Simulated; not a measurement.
# BiTe: symmetry broken, then relaxed and further scans, part 2 of 4

Aim: for BiTe, disturb the structure and relax it again and break the symmetry and see whether a relaxation comes back.

DFT PBE, scalar-relativistic, plane waves, PAW.

## (5) Relaxation of the disturbed structure

File input.yaml:

```yaml
crystal:
  lattice:
    - [-0.0017456877, 3.3632723257, 3.4917611277]
    - [3.2905443589, 0.0266724353, 3.4633430047]
    - [3.2451713769, 3.2894812207, 0.0720454173]
  atoms:
    - { symbol: Bi, position: [-0.0116346499, 0.0173775337, 0.0077804896] }
    - { symbol: Te, position: [0.5116346499, 0.4826224663, 0.4922195104] }
basis:
  ecutwfc: 420
kpoints:
  mp_grid: { grid: [10, 10, 10] }
hamiltonian:
  xc: pbe
scf:
  occupations: { method: gaussian, width: 0.15 }
output:
  forces: true
  stress: true
  eigenvalues: true
  write_density: true
  write_potential: true
  elf: true
  volumetric_format: npy
relax:
  adjacent_minimum: "off"
  f_tol: 0.01
  max_steps: 80
  cell: { stress_tol: 0.1 }
```

Command:

```bash
> dft run input.yaml --threads 1 --pin off --max-ram 2560MiB --backend cpu --events-out ev --progress --plain --runs-dir out
```

The log of the run:

```text
Warning: RAYON_NUM_THREADS=1 ignored (pool sized by the plan → 1); use --threads N
Engine: dft, x86_64-unknown-linux-gnu
Pseudopotentials: kind: paw
Pseudopotential: Bi, paw, valence charge 15, recommended cutoff 420 eV (normal), Bi.paw
Pseudopotential: Te, paw, valence charge 16, recommended cutoff 420 eV (normal), Te.paw
Functional definition: PBE
  parameter kappa = 0.804
  parameter beta = 0.06672455060314922
  exchange = pbe_x(kappa = kappa, mu = beta*pi^2/3)
  correlation = pbe_c(beta = beta)
Crystal: 2 atoms, lattice volume = 74.516 Å³
Basis set: ecut = 420 eV, 1447 PW (Γ), exchange–correlation on 72×64×64 points (8 copies of the dense FFT grid, shifted against one another)
Bands: 20, of which v1, the nominal top of the filled ones, is band 16 counted from 1 (15 counted from 0)
Symmetry: 1 space group operations
Space group: P1 (ITA 1), of the structure as read, at distance tolerance 4.2e-5 Å
k-points: 504 of 1000 (time reversal used)
Non-local potential: Bi, projectors of the file, l = 0: 2, l = 1: 2, l = 2: 2, l = 3: 2
Non-local potential: Te, projectors of the file, l = 0: 2, l = 1: 2, l = 2: 2, l = 3: 2
PAW form: soft (Blöchl's): semilocal exchange-correlation on the pseudo side does not see the compensation charge
PAW one-centre angular grid: Bi, 590 points (default); XC on 64 Gauss nodes
PAW one-centre angular grid: Te, 590 points (default); XC on 64 Gauss nodes
Initial density: superposition of atomic densities (neutral atoms: chi_scale 0, normalization atom), corrected by the library's trained network
Initial wavefunctions: pseudopotential atomic-orbital guess
Functional: x = pbe(κ = 0.804, μ = 0.2195149727645171), c = pbe(β = 0.06672455060314922)
SCF iter   1: F=—  HF=-19376.560388 eV  |F-HF|=—  |Δ(HF+E_count)|=         —  Δρ=1.52e-3  dr2=3.89e-3  ethr=1.77e-3  ⟨swp⟩=6.2  Hψ=51120  notcnv=0
preconditioner: auto → LDOS  [metal: Δε(μ)=0.010 eV  Ē_g=9.099 eV  σ=0.150 eV  W_gap=0.04  n_scr=14 (ndim 8)  ℏωp=14.3 eV  f_vac=0.022  D(μ)=1.79/eV (n_scr^D=14)  β→1.0]
SCF iter   2: F=—  HF=-19376.558462 eV  |F-HF|=—  |Δ(HF+E_count)|=   1.93e-3  Δρ=7.46e-4  dr2=4.23e-4  ethr=1.26e-5  ⟨swp⟩=2.0  Hψ=21857  notcnv=0
SCF iter   3: F=—  HF=-19376.558406 eV  |F-HF|=—  |Δ(HF+E_count)|=   5.54e-5  Δρ=4.66e-4  dr2=1.77e-4  ethr=1.36e-6  ⟨swp⟩=2.0  Hψ=17801  notcnv=0
SCF iter   4: F=—  HF=-19376.558331 eV  |F-HF|=—  |Δ(HF+E_count)|=   7.49e-5  Δρ=7.69e-5  dr2=4.25e-6  ethr=5.71e-7  ⟨swp⟩=2.0  Hψ=17746  notcnv=0
SCF iter   5: F=—  HF=-19376.558332 eV  |F-HF|=—  |Δ(HF+E_count)|=   1.02e-6  Δρ=2.70e-5  dr2=5.44e-7  ethr=1.37e-8  ⟨swp⟩=2.0  Hψ=17879  notcnv=0
SCF iter   6: F=-19376.558332 eV  HF=-19376.558332 eV  |F-HF|=1.25e-8  |Δ(HF+E_count)|=   1.56e-7  Δρ=5.47e-6  dr2=2.21e-8  ethr=3.23e-10  ⟨swp⟩=12.8  Hψ=91685  notcnv=0
SCF 1 converged in 6 iterations: F = -19376.558332 eV  dr2 = 2.21e-8
relax step   1: F+E_penalty+E_count = -19376.55833244 eV  Δ(F+E_penalty+E_count) = +0.000e0 eV  max|allowed force component| = 2.684e-1 eV/Å  Δτ_max = 0.0000 Å  P = -2.536 GPa  Ω = 74.516 Å³  (6 SCF iters, dr2 threshold 1.00e-7 eV, accepted)
Crystal: 2 atoms, lattice volume = 68.465 Å³
Basis set: ecut = 420 eV, 1343 PW (Γ), exchange–correlation on 72×64×64 points (8 copies of the dense FFT grid, shifted against one another)
Initial density: handed on by an earlier stage of this run
Initial wavefunctions: those handed on with the density
iter 1 solved again at ethr=1.89e-5 eV; its pass at ethr=3.10e-3 eV (dr2=5.87e-3 eV) is discarded
SCF iter   1: F=—  HF=-19376.648049 eV  |F-HF|=—  |Δ(HF+E_count)|=         —  Δρ=2.20e-3  dr2=5.13e-3  ethr=1.89e-5  ⟨swp⟩=3.6  Hψ=73721  notcnv=0
preconditioner: auto → Kerker (q_TF=auto, 2.391 Å⁻¹)  [metal: Δε(μ)=0.007 eV  Ē_g=9.421 eV  σ=0.150 eV  W_gap=0.03  n_scr=14 (ndim 8)  ℏωp=14.9 eV  f_vac=0.007  D(μ)=1.41/eV (n_scr^D=10)]
SCF iter   2: F=—  HF=-19376.647397 eV  |F-HF|=—  |Δ(HF+E_count)|=   6.52e-4  Δρ=1.40e-3  dr2=2.02e-3  ethr=1.65e-5  ⟨swp⟩=1.0  Hψ=10080  notcnv=0
SCF iter   3: F=—  HF=-19376.647138 eV  |F-HF|=—  |Δ(HF+E_count)|=   2.58e-4  Δρ=3.32e-4  dr2=1.47e-4  ethr=6.52e-6  ⟨swp⟩=1.7  Hψ=10898  notcnv=0
SCF iter   4: F=—  HF=-19376.647155 eV  |F-HF|=—  |Δ(HF+E_count)|=   1.68e-5  Δρ=1.22e-4  dr2=1.90e-5  ethr=4.75e-7  ⟨swp⟩=2.3  Hψ=13784  notcnv=0
SCF iter   5: F=—  HF=-19376.647165 eV  |F-HF|=—  |Δ(HF+E_count)|=   1.00e-5  Δρ=3.77e-5  dr2=1.25e-6  ethr=6.12e-8  ⟨swp⟩=2.0  Hψ=13130  notcnv=0
SCF iter   6: F=-19376.647167 eV  HF=-19376.647167 eV  |F-HF|=1.27e-7  |Δ(HF+E_count)|=   1.79e-6  Δρ=1.23e-5  dr2=1.39e-7  ethr=6.45e-10  ⟨swp⟩=12.7  Hψ=94102  notcnv=0
SCF 2 converged in 6 iterations: F = -19376.647167 eV  dr2 = 1.39e-7
  Residual-converged pass: ⟨swp⟩=1.0  Hψ=12099  notcnv=0  max |occ|·‖R‖ = 7.1e-9 eV (tolerance 1.0e-8 eV)  dr2=1.39e-7  dr2_onsite=4.05e-8  max |Δocc| = 1.2e-9
relax step   2: F+E_penalty+E_count = -19376.64716705 eV  Δ(F+E_penalty+E_count) = -8.883e-2 eV  max|allowed force component| = 2.202e-1 eV/Å  Δτ_max = 0.0420 Å  P = +0.357 GPa  Ω = 68.465 Å³  energy of the carried Pulay correction = +9.736e-4 eV  (6 SCF iters, dr2 threshold 2.00e-7 eV, accepted)
Crystal: 2 atoms, lattice volume = 68.144 Å³
Basis set: ecut = 420 eV, 1333 PW (Γ), exchange–correlation on 72×64×64 points (8 copies of the dense FFT grid, shifted against one another)
iter 1 solved again at ethr=4.47e-6 eV; its pass at ethr=3.10e-3 eV (dr2=1.39e-3 eV) is discarded
SCF iter   1: F=—  HF=-19376.658983 eV  |F-HF|=—  |Δ(HF+E_count)|=         —  Δρ=1.58e-3  dr2=1.37e-3  ethr=4.47e-6  ⟨swp⟩=1.5  Hψ=68154  notcnv=0
preconditioner: auto → LDOS  [metal: Δε(μ)=0.012 eV  Ē_g=9.439 eV  σ=0.150 eV  W_gap=0.05  n_scr=14 (ndim 8)  ℏωp=14.9 eV  f_vac=0.010  D(μ)=1.43/eV (n_scr^D=14)  β→1.0]
SCF iter   2: F=—  HF=-19376.659153 eV  |F-HF|=—  |Δ(HF+E_count)|=   1.70e-4  Δρ=5.95e-4  dr2=2.98e-4  ethr=4.42e-6  ⟨swp⟩=2.0  Hψ=17897  notcnv=0
SCF iter   3: F=—  HF=-19376.659149 eV  |F-HF|=—  |Δ(HF+E_count)|=   4.05e-6  Δρ=4.11e-4  dr2=1.28e-4  ethr=9.60e-7  ⟨swp⟩=2.0  Hψ=17954  notcnv=0
SCF iter   4: F=—  HF=-19376.659118 eV  |F-HF|=—  |Δ(HF+E_count)|=   3.15e-5  Δρ=7.10e-5  dr2=3.80e-6  ethr=4.13e-7  ⟨swp⟩=2.0  Hψ=17603  notcnv=0
SCF iter   5: F=-19376.659118 eV  HF=-19376.659118 eV  |F-HF|=4.88e-8  |Δ(HF+E_count)|=   1.89e-7  Δρ=1.51e-5  dr2=1.35e-7  ethr=6.45e-10  ⟨swp⟩=10.3  Hψ=90423  notcnv=0
SCF 3 converged in 5 iterations: F = -19376.659118 eV  dr2 = 1.35e-7
relax step   3: F+E_penalty+E_count = -19376.65911766 eV  Δ(F+E_penalty+E_count) = -1.195e-2 eV  max|allowed force component| = 4.268e-2 eV/Å  Δτ_max = 0.0529 Å  P = +0.434 GPa  Ω = 68.144 Å³  energy of the carried Pulay correction = +1.027e-3 eV  (5 SCF iters, dr2 threshold 2.00e-7 eV, accepted)
Crystal: 2 atoms, lattice volume = 68.703 Å³
Basis set: ecut = 420 eV, 1347 PW (Γ), exchange–correlation on 72×64×64 points (8 copies of the dense FFT grid, shifted against one another)
iter 1 solved again at ethr=3.97e-7 eV; its pass at ethr=3.10e-3 eV (dr2=1.23e-4 eV) is discarded
SCF iter   1: F=—  HF=-19376.660325 eV  |F-HF|=—  |Δ(HF+E_count)|=         —  Δρ=2.93e-4  dr2=7.31e-5  ethr=3.97e-7  ⟨swp⟩=3.0  Hψ=65839  notcnv=0
preconditioner: auto → LDOS  [metal: Δε(μ)=0.015 eV  Ē_g=9.405 eV  σ=0.150 eV  W_gap=0.05  n_scr=14 (ndim 8)  ℏωp=14.9 eV  f_vac=0.012  D(μ)=1.43/eV (n_scr^D=14)  β→1.0]
SCF iter   2: F=—  HF=-19376.660320 eV  |F-HF|=—  |Δ(HF+E_count)|=   4.64e-6  Δρ=9.88e-5  dr2=8.32e-6  ethr=2.36e-7  ⟨swp⟩=3.0  Hψ=18137  notcnv=0
SCF iter   3: F=—  HF=-19376.660322 eV  |F-HF|=—  |Δ(HF+E_count)|=   1.63e-6  Δρ=8.08e-5  dr2=5.55e-6  ethr=2.69e-8  ⟨swp⟩=2.0  Hψ=17956  notcnv=0
SCF iter   4: F=-19376.660320 eV  HF=-19376.660320 eV  |F-HF|=1.32e-8  |Δ(HF+E_count)|=   1.89e-6  Δρ=1.19e-5  dr2=1.08e-7  ethr=6.45e-10  ⟨swp⟩=10.5  Hψ=91929  notcnv=0
SCF 4 converged in 4 iterations: F = -19376.660320 eV  dr2 = 1.08e-7
relax step   4: F+E_penalty+E_count = -19376.66032021 eV  Δ(F+E_penalty+E_count) = -1.203e-3 eV  max|allowed force component| = 9.845e-4 eV/Å  Δτ_max = 0.0088 Å  P = +0.034 GPa  Ω = 68.703 Å³  energy of the carried Pulay correction = +9.336e-4 eV  (4 SCF iters, dr2 threshold 2.00e-7 eV, accepted)
Basis set: ecut = 420 eV, 1347 PW (Γ), exchange–correlation on 64×64×64 points (8 copies of the dense FFT grid, shifted against one another)
Initial wavefunctions: pseudopotential atomic-orbital guess (no wavefunctions were taken with the density)
iter 1 solved again at ethr=2.37e-7 eV; its pass at ethr=3.10e-3 eV (dr2=7.35e-5 eV) is discarded
SCF iter   1: F=—  HF=-19376.659412 eV  |F-HF|=—  |Δ(HF+E_count)|=         —  Δρ=9.00e-5  dr2=1.03e-6  ethr=2.37e-7  ⟨swp⟩=3.4  Hψ=80526  notcnv=0
preconditioner: auto → LDOS  [metal: Δε(μ)=0.014 eV  Ē_g=9.405 eV  σ=0.150 eV  W_gap=0.05  n_scr=14 (ndim 8)  ℏωp=14.9 eV  f_vac=0.012  D(μ)=1.43/eV (n_scr^D=14)  β→1.0]
SCF iter   2: F=—  HF=-19376.659416 eV  |F-HF|=—  |Δ(HF+E_count)|=   4.01e-6  Δρ=1.99e-5  dr2=2.20e-7  ethr=3.31e-9  ⟨swp⟩=2.0  Hψ=17950  notcnv=0
SCF iter   3: F=—  HF=-19376.659416 eV  |F-HF|=—  |Δ(HF+E_count)|=   1.19e-7  Δρ=6.15e-6  dr2=2.10e-8  ethr=7.11e-10  ⟨swp⟩=2.0  Hψ=17940  notcnv=0
SCF iter   4: F=—  HF=-19376.659416 eV  |F-HF|=—  |Δ(HF+E_count)|=   5.34e-9  Δρ=1.39e-6  dr2=1.12e-9  ethr=6.76e-11  ⟨swp⟩=2.0  Hψ=17974  notcnv=0
SCF iter   5: F=—  HF=-19376.659416 eV  |F-HF|=—  |Δ(HF+E_count)|=  5.09e-11  Δρ=4.26e-7  dr2=1.47e-10  ethr=3.61e-12  ⟨swp⟩=2.0  Hψ=17980  notcnv=0
SCF iter   6: F=-19376.659416 eV  HF=-19376.659416 eV  |F-HF|=3.64e-12  |Δ(HF+E_count)|=  1.02e-10  Δρ=1.11e-7  dr2=8.10e-12  ethr=1.00e-12  ⟨swp⟩=7.3  Hψ=54071  notcnv=0
SCF 5 converged in 6 iterations: F = -19376.659416 eV  dr2 = 8.10e-12
relax step   5: F+E_penalty+E_count = -19376.65941554 eV  Δ(F+E_penalty+E_count) = +9.047e-4 eV  max|allowed force component| = 1.025e-3 eV/Å  Δτ_max = 0.0000 Å  P = +0.032 GPa  Ω = 68.703 Å³  stress off target by 4.14e-2 GPa  SCF on the basis re-selected at this cell (its energy is not comparable with the rows above)  (6 SCF iters)
basis re-selected at this cell: Δ(F+E_penalty+E_count) = +9.047e-4 eV, ΔP = -0.002 GPa vs the last step (what re-selecting the basis moved, of the pressure what is left beyond the Pulay correction that the steps carried, after the strain that the cell walked since its last selection, with what the two solves' SCF thresholds leave and, on support functions, any second-order correction that the steps lacked; it is no measure of the basis error at this ecutwfc). The dense FFT grid was sized anew with the basis: this SCF ran on 32×32×32 points, the steps before it on 36×32×32, so part of this shift can come from that change (see relax.cell in the input reference). This SCF's stress stands 4.14e-2 GPa from its target on what of the cell is left free (relax.cell.stress_tol is 1.00e-1 GPa) and its largest allowed force component is 1.02e-3 eV/Å (relax.f_tol is 1.00e-2 eV/Å): within both
SCF converged after 6 iterations
Free energy (F): -19376.659416 eV
Harris-Foulkes:  -19376.659416 eV  (|F-HF|=3.64e-12)
Internal energy: -19376.643320 eV  (E = F + TS)
E sigma→0 (E₀):  -19376.651368 eV
Entropy (-TS):   -0.016095 eV (-8.048 meV/atom)
Fermi energy:    9.609478 eV
--- Per-component energies (eV) ---
  E_band       = -370.008345
  E_kinetic    = 481.348608
  E_local      = -2783.951433  (includes V_loc(G=0)·N_el)
  E_nonlocal   = 249.886874
  E_hartree    = 1298.083146
  E_xc         = -275.329370
  E_vxc        = -247.939836  (∫ρ·V_xc dr)
  E_paw        = -15325.023053  (= ΣΔE_a)
  E_vpaw       = -665.518308  (= ΣTr[D̂ρ^β])
  E_aug_tail   = -0.000607  (compensation charges beyond the density's cutoff)
  E_ewald      = -3021.657484
  E_smearing   = -0.016095  (= −TS)
  E_closure    = 0.000000  (closes the sum)
  Σ components = -19376.659416   (vs F -19376.659416, Δ=0.00e0)
--- Forces (eV/Å), atoms counted from 1 ---
  atom   1  Bi     0.00102480     0.00018512     0.00011114
  atom   2  Te    -0.00102482    -0.00018511    -0.00011115
  max |Σ_I F_I| component: 2.56e-8 eV/Å
--- Stress (GPa, compression-positive) ---
        0.031104      -0.005040       0.007808
       -0.005040       0.036209       0.008228
        0.007808       0.008228       0.028213
  P = ⅓ Tr σ = 0.0318 GPa (0.318 kbar)
--- Band table (eV; the first three rows and the last of 504) ---
  k-point 0: bands = ["-27.6457", "-27.6454", "-27.6409", "-27.6385", "-27.6368", "-13.5541", "-13.5540", "-13.5509", "-13.5487", "-13.5455", "-3.8164", "1.4236", "6.9733", "7.0573", "7.2585", "11.6636", "11.7436", "11.7802", "14.1514", "14.2654"]
  k-point 1: bands = ["-27.6457", "-27.6454", "-27.6408", "-27.6384", "-27.6368", "-13.5545", "-13.5544", "-13.5503", "-13.5480", "-13.5454", "-3.7264", "1.2207", "7.0021", "7.0847", "7.3164", "11.2239", "11.3792", "11.4057", "14.3041", "14.3406"]
  k-point 2: bands = ["-27.6457", "-27.6454", "-27.6407", "-27.6382", "-27.6367", "-13.5558", "-13.5557", "-13.5486", "-13.5461", "-13.5450", "-3.4591", "0.6774", "7.0945", "7.1692", "7.4519", "10.3749", "10.6140", "10.6222", "14.2899", "14.8793"]
  k-point 503: bands = ["-27.6454", "-27.6451", "-27.6407", "-27.6383", "-27.6364", "-13.5574", "-13.5562", "-13.5487", "-13.5473", "-13.5396", "-1.9267", "-1.6046", "7.7046", "7.7812", "8.0611", "8.8117", "9.0082", "9.1229", "16.8267", "17.2013"]
--- Relaxed structure (4 steps of the walk, 4 accepted, 1 SCFs on fresh bases) ---
  F+E_penalty+E_count = -19376.65941554 eV   max|allowed force component| = 1.025e-3 eV/Å   (the final SCF, on the basis selected at the relaxed cell)
  cell:  # Å, volume = 68.7030 Å³
    - [-0.0069714851820163945, 3.2976247027859986, 3.2961027547657507]
    - [3.2689888165369907, 0.02183966458119596, 3.268495064660326]
    - [3.2257620504838322, 3.2263228289940815, 0.062131642934637764]
  atoms:
    - { symbol: Bi, position: [2.4345730277839206e-5, -2.8293251542070913e-5, -3.932085682355515e-5] }
    - { symbol: Te, position: [0.4999756542697223, 0.5000282932515421, 0.5000393208568233] }
```

It took 10 min on 1 thread of AMD EPYC (Zen 3), shared host; peak memory 1.1 GiB.

Relaxation path:

```
step  energy from step 1 (eV/cell)  largest force component (eV/Å)  pressure (GPa)  volume (Å³)
   1                        0.0000                          0.2684           -2.54        74.52
   2                       -0.0888                          0.2202            0.36        68.46
   3                       -0.1008                          0.0427            0.43        68.14
   4                       -0.1020                          0.0010            0.03        68.70
   5                       -0.1011                          0.0010            0.03        68.70
```

Step 1 is the start. Step 5 repeats the geometry before it on a plane-wave basis chosen anew for that cell, so its energy need not be comparable with the rows above.

|  | before | after | change |
| --- | --- | --- | --- |
| a (Å) | 4.848 | 4.662 | -3.8 % |
| b (Å) | 4.777 | 4.623 | -3.2 % |
| c (Å) | 4.621 | 4.563 | -1.3 % |
| α (°) | 60.07 | 59.14 | -1.5 % |
| β (°) | 59.68 | 59.42 | -0.4 % |
| γ (°) | 58.28 | 59.86 | +2.7 % |
| volume (Å³/atom) | 37.26 | 34.35 | -7.8 % |
| shortest distance (Å) | 3.104 | 3.251 | +4.7 % |
| space group (0.01 Å) | P1 | P-1 | changed |

Density in a lattice plane of the grid's cell (edges 4.66 and 4.56 Å, at 0.500 of the third edge), which holds Te.

Ten even steps from '0' (0.05 e/Å³) to '9' (16.90 e/Å³):
```
000000000000000000000000
000000000000000000000000
000000000000000000000000
000000000000000000000000
000000000000000000000000
000000000000000000000000
000000001122100000000000
000000001355421000000000
000000001368863100000000
000000000258985200000000
000000000136886310000000
000000000012455310000000
000000000000122110000000
000000000000000000000000
000000000000000000000000
000000000000000000000000
000000000000000000000000
000000000000000000000000
000000000000000000000000
000000000000000000000000
```
Columns run along the first of these edges and rows up along the second, over one cell in 24 and 20 even steps from the bottom left corner. Atoms in the plane (fractional): Te at (0.50, 0.50).

ELF in the same plane.

Values, 12 rows by 12 columns:
```
0.09 0.15 0.28 0.38 0.38 0.29 0.14 0.09 0.09 0.11 0.11 0.09
0.13 0.26 0.49 0.60 0.61 0.60 0.48 0.27 0.13 0.11 0.11 0.11
0.15 0.33 0.59 0.58 0.53 0.53 0.56 0.58 0.35 0.15 0.11 0.11
0.13 0.33 0.60 0.53 0.42 0.30 0.39 0.53 0.59 0.34 0.13 0.09
0.09 0.24 0.57 0.53 0.33 0.04 0.07 0.31 0.54 0.57 0.25 0.09
0.08 0.14 0.45 0.58 0.43 0.04 0.26 0.04 0.43 0.58 0.45 0.14
0.09 0.09 0.25 0.57 0.54 0.31 0.07 0.04 0.33 0.53 0.57 0.24
0.13 0.09 0.13 0.34 0.59 0.53 0.39 0.30 0.42 0.53 0.60 0.33
0.15 0.11 0.11 0.15 0.35 0.58 0.56 0.53 0.53 0.58 0.59 0.33
0.13 0.11 0.11 0.11 0.13 0.27 0.48 0.60 0.61 0.60 0.49 0.26
0.09 0.09 0.11 0.11 0.09 0.09 0.14 0.28 0.38 0.38 0.28 0.15
0.07 0.09 0.14 0.16 0.14 0.09 0.05 0.09 0.14 0.16 0.14 0.09
```
Columns run along the first of these edges and rows up along the second, over one cell in 12 and 12 even steps from the bottom left corner. Atoms in the plane (fractional): Te at (0.50, 0.50).

Both are smooth fields of the valence electrons: close to the nuclei they are not physical.

Maxima of ELF outside the ion cores: 0.64 beside Te, off the lines to its neighbours, 1.3 Å from Te; 0.63 on the Te–Bi line, 1.3 Å from Te.

[end of part 2 of 4]
